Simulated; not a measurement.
# LuTe: response to strain, part 2 of 2

LuTe is deformed so: equal xx and yy strain of -1 %. What stress and forces result, by LAPW, PAW and all-electron datasets made for the crystal?

DFT PBEsol; a database cell (COD). «Crystal datasets» are all-electron PAW datasets made for this crystal. The steps go on from the part before.

**5. Datasets made for this crystal**

input.yaml reads:

```yaml
crystal:
  lattice:
    - [0.0, 2.950695, 2.9805]
    - [2.950695, 0.0, 2.9805]
    - [2.950695, 2.950695, 0.0]
  atoms:
    - { symbol: Lu, position: [0.0, 0.0, 0.0] }
    - { symbol: Te, position: [0.5, 0.5, 0.5] }
kpoints:
  mp_grid: { grid: [12, 12, 12] }
scf:
  occupations: { method: fermi_dirac, width: 0.03 }
hamiltonian:
  xc: pbesol
  pseudopotentials: { kind: all_electron, datasets: crystal }
output:
  forces: true
  stress: true
  eigenvalues: true
  efg: { contact_densities: true }
```

Command:

```console
$ dft run input.yaml --threads 1 --pin off --max-ram 3072MiB --backend cpu --events-out ev --progress --plain --runs-dir out
```

Log:

```text
hamiltonian.pseudopotentials.datasets: crystal makes datasets for this crystal and solves the spheres of its atoms anew in each pass: cutoff 340.0 eV, the density's 1360.0 eV; for an error of 0.50 meV an atom under PBE, 1.0 meV for the cell; an energy difference from a run of another recipe may be off by several times the error for the cell, under r2SCAN by more, where some 0.1 meV an atom stays at smaller errors; Te in spheres of 1.376 Å, 6 of its electrons in bands, 10 on its site; Lu in spheres of 1.376 Å, 25 of its electrons in bands; only band paths and densities of states list, in semicore columns, the levels of the semicore shells that are solved separately: 4d of Te
band count auto-derived: 22 (N_el = 31.0; filled up to band 16; 20 by the electrons, moments and atoms)
Te, Lu: output.efg is read without spin–orbit coupling, which moves field gradients at and beside such atoms by some per cent and up to a factor of two; PAW files take it under magnetization.noncollinear and magnetization.spin_orbit
Engine: dft
Pseudopotentials: kind: all_electron
Pseudopotential: Lu, paw, valence charge 25, recommended cutoff 340 eV (normal), Koelling and Harmon's equation, gaussian nucleus
Pseudopotential: Te, paw, valence charge 16, recommended cutoff 340 eV (normal), Koelling and Harmon's equation, gaussian nucleus
Functional definition: PBEsol
  exchange = pbesol_x
  correlation = pbesol_c
Crystal: 2 atoms, lattice volume = 51.900 Å³
Basis set: ecut = 340 eV, 725 PW (Γ), exchange–correlation on 54×54×54 points (8 copies of the dense FFT grid, shifted against one another)
Bands: 22, of which v1, the nominal top of the filled ones, is band 16 counted from 1 (15 counted from 0)
Symmetry: 16 space group operations
Space group: I4/mmm (ITA 139), of the structure as read, at distance tolerance 3.7e-5 Å
k-points: 163 of 1728
Non-local potential: Lu, projectors of the file, l = 0: 2, l = 1: 2, l = 2: 1, l = 3: 2
Non-local potential: Te, projectors of the file, l = 0: 1, l = 1: 1
PAW form: soft (Blöchl's): semilocal exchange-correlation on the pseudo side does not see the compensation charge
PAW one-centre angular grid: Lu, 590 points (default); XC on its mesh's 1827 points in the sphere
PAW one-centre angular grid: Te, 110 points (default); XC on its mesh's 1857 points in the sphere
Initial density: superposition of atomic densities (neutral atoms: chi_scale 0, normalization atom)
Initial wavefunctions: pseudopotential atomic-orbital guess
Functional: x = pbesol(κ = 0.804, μ = 0.12345679012345678), c = pbesol(β = 0.046)
iter 1 solved again at ethr=1.25e-3 eV; its pass at ethr=1.00e-1 eV (dr2=3.89e-1 eV) is discarded
SCF iter   1: F=—  HF=-580930.359535 eV  |F-HF|=—  |Δ(HF+E_count)|=         —  Δρ=1.97e-2  dr2=2.61e-1  ethr=1.25e-3  ⟨swp⟩=5.1  Hψ=21170  notcnv=0
preconditioner: auto → Kerker (q_TF=auto, 2.504 Å⁻¹)  [metal: Δε(μ)=0.025 eV  Ē_g=13.584 eV  σ=0.030 eV  W_gap=0.20  n_scr=14 (ndim 8)  ℏωp=27.8 eV  f_vac=0.000  D(μ)=0.48/eV (n_scr^D=0)]
SCF iter   2: F=—  HF=-580930.319034 eV  |F-HF|=—  |Δ(HF+E_count)|=   4.05e-2  Δρ=1.19e-2  dr2=9.63e-2  ethr=8.42e-4  ⟨swp⟩=3.5  Hψ=8212  notcnv=0  defer=12
iter 3 solved again at ethr=2.49e-5 eV; its pass at ethr=3.11e-4 eV (dr2=7.72e-3 eV) is discarded
SCF iter   3: F=—  HF=-580930.303206 eV  |F-HF|=—  |Δ(HF+E_count)|=   1.58e-2  Δρ=3.36e-3  dr2=7.50e-3  ethr=2.49e-5  ⟨swp⟩=2.6  Hψ=16465  notcnv=0  defer=57
SCF iter   4: F=—  HF=-580930.298182 eV  |F-HF|=—  |Δ(HF+E_count)|=   5.02e-3  Δρ=2.50e-3  dr2=2.47e-3  ethr=2.42e-5  ⟨swp⟩=3.3  Hψ=9336  notcnv=0  defer=10
SCF iter   5: F=—  HF=-580930.301156 eV  |F-HF|=—  |Δ(HF+E_count)|=   2.97e-3  Δρ=6.63e-4  dr2=1.47e-4  ethr=7.96e-6  ⟨swp⟩=3.1  Hψ=6732  notcnv=0  defer=21
SCF iter   6: F=—  HF=-580930.301209 eV  |F-HF|=—  |Δ(HF+E_count)|=   5.29e-5  Δρ=2.00e-4  dr2=1.61e-5  ethr=4.75e-7  ⟨swp⟩=3.1  Hψ=8314  notcnv=0  defer=16
SCF iter   7: F=—  HF=-580930.301150 eV  |F-HF|=—  |Δ(HF+E_count)|=   5.95e-5  Δρ=5.78e-5  dr2=1.37e-6  ethr=5.19e-8  ⟨swp⟩=3.1  Hψ=8811  notcnv=0  defer=7
SCF iter   8: F=—  HF=-580930.301080 eV  |F-HF|=—  |Δ(HF+E_count)|=   6.97e-5  Δρ=2.36e-5  dr2=2.50e-7  ethr=4.43e-9  ⟨swp⟩=3.1  Hψ=8816  notcnv=0  defer=7
SCF iter   9: F=—  HF=-580930.301080 eV  |F-HF|=—  |Δ(HF+E_count)|=   1.98e-7  Δρ=3.73e-6  dr2=9.11e-9  ethr=8.06e-10  ⟨swp⟩=3.1  Hψ=7138  notcnv=0  defer=4
SCF iter  10: F=-580930.301080 eV  HF=-580930.301080 eV  |F-HF|=1.75e-9  |Δ(HF+E_count)|=   1.51e-8  Δρ=1.31e-6  dr2=1.37e-9  ethr=2.94e-11  ⟨swp⟩=3.0  Hψ=8740  notcnv=0  defer=2
SCF 1 converged in 10 iterations: F = -580930.301079 eV  dr2 = 1.37e-9
  Residual-converged pass: ⟨swp⟩=2.7  Hψ=5226  notcnv=0  max |occ|·‖R‖ = 5.3e-6 eV (tolerance 5.3e-6 eV)  dr2=1.29e-9  dr2_onsite=1.21e-9  max |Δocc| = 8.3e-11
SCF converged after 10 iterations
Free energy (F): -580930.301079 eV
Harris-Foulkes:  -580930.301079 eV  (|F-HF|=1.75e-9)
Internal energy: -580930.299602 eV  (E = F + TS)
E sigma→0 (E₀):  -580930.300341 eV
Entropy (-TS):   -0.001478 eV (-0.739 meV/atom)
Past the cutoff: the bands carry plane waves up to 1.75 times it, of which those up to 1.5 times it add -0.000558 eV an atom, each by itself; the spheres take 0.000235 eV an atom off the energy for waves past 1.75 times it
By the cutoff:   a pressure is off by up to 0.006 GPa (1.2 times the spheres' own share and the shells' term, over an atom's volume, and 0.004 GPa: a bound that held against runs at twice the plane waves)
Past the cutoffs: a stress includes 0.0030 GPa for waves and charges beyond them, in addition to the slope of what the spheres take
In the spheres:  the bands' charges fall short by 8.1e-7 e at most (sound up to 1e-3), those of shells solved beside the bands by 2.5e-7 e (sound up to 5e-4)
Fermi energy:    17.302000 eV
--- Per-component energies (eV) ---
  The terms above E_closure are by the made datasets' own strengths, without shells solved beside the bands.
--- Forces (eV/Å), atoms counted from 1 ---
  atom   1  Lu    -0.00000000    -0.00000000     0.00000000
  atom   2  Te     0.00000000     0.00000000     0.00000000
  max |Σ_I F_I| component: 1.22e-29 eV/Å
--- Stress (GPa, compression-positive) ---
        1.808220       0.000000       0.000000
        0.000000       1.808220       0.000000
        0.000000       0.000000      -0.209820
  P = ⅓ Tr σ = 1.1355 GPa (11.355 kbar)
  It holds what live shells' own plane waves past their cutoff add
--- PAW observables at the nuclei: V_zz in 10²¹ V/m², potentials from the cell's mean, atoms counted from 1 ---
  atom   1  Lu V_zz =    +2.062199   η = 0.0000   by run symmetry: allowed
            electrostatic potential = -13867.593081 V   contact ρ = 6952858.025200 e/Å³
  atom   2  Te V_zz =    +1.397282   η = 0.0000   by run symmetry: allowed
            electrostatic potential = -8650.850672 V   contact ρ = 1466439.594530 e/Å³
--- Band table (eV; the first three rows and the last of 163) ---
  k-point 0: bands = ["-40.1248", "-10.8246", "-10.8246", "-10.8241", "3.3136", "11.0030", "11.0030", "11.0034", "11.0786", "11.1013", "11.1020", "11.1020", "15.1599", "15.1773", "15.1773", "16.9471", "17.0324", "17.0324", "17.7292", "17.7904"]
  k-point 1: bands = ["-40.1247", "-10.8311", "-10.8244", "-10.8242", "3.3884", "10.9986", "11.0065", "11.0068", "11.0797", "11.0997", "11.1002", "11.1019", "14.4936", "14.8484", "14.8622", "17.1100", "17.1749", "17.1842", "18.1225", "18.1848"]
  k-point 2: bands = ["-40.1243", "-10.8490", "-10.8243", "-10.8239", "3.6031", "10.9831", "11.0171", "11.0172", "11.0826", "11.0952", "11.0955", "11.1021", "13.3066", "14.2547", "14.2685", "17.2887", "17.4485", "17.4863", "19.0516", "19.1174"]
  k-point 162: bands = ["-40.1225", "-10.9005", "-10.8552", "-10.8552", "4.4702", "11.0217", "11.0217", "11.0731", "11.0777", "11.0817", "11.0817", "11.1037", "11.5235", "13.7831", "13.7831", "15.1194", "17.5298", "18.8338", "20.3769", "20.3769"]
```

It took 59 s on 1 thread of Arm Neoverse V2, shared host; peak memory 1.4 GiB.

In short: pressure 1.14 GPa; no gap; Vzz Lu1 2.06 (η = 0.00), Te2 1.40 (η = 0.00) (10²¹ V/m²).

**6. Side by side**

Stress (GPa, compression positive):

```tsv
method	xx	yy	zz	yz	xz	xy
LAPW	1.81	1.81	-0.21	0.00	0.00	0.00
PAW	1.79	1.79	-0.23	0.00	0.00	0.00
crystal datasets	1.81	1.81	-0.21	0.00	0.00	0.00
```

| method | pressure (GPa) | Vzz Lu1 (10²¹ V/m²) | Vzz Te2 (10²¹ V/m²) | SCF cycles, all passes |
| --- | --- | --- | --- | --- |
| LAPW | 1.14 | – | – | 10 |
| PAW | 1.12 | 1.92 | 1.40 | 8 |
| crystal datasets | 1.14 | 2.06 | 1.40 | 10 |

**7. Outcome**

The summary covers parts 1 to 2.

| quantity | value |
| --- | --- |
| pressure | LAPW 1.14, PAW 1.12, crystal datasets 1.14 GPa |
| largest shear or deviatoric stress (LAPW) | 1.35 GPa |

What this shows: The largest part of the stress beyond the pressure is 1.35 GPa in size, in the zz component; the atoms are carried along and not relaxed. No run of the undeformed cell stands beside it, so the pressure holds what the given cell had before the change. PAW: stress within 0.02 GPa of LAPW. Crystal datasets: stress within 0.01 GPa of LAPW. Spin-orbit coupling is left out, though the cell holds Lu; in elements this heavy it can shift bands and gaps by tenths of an eV.
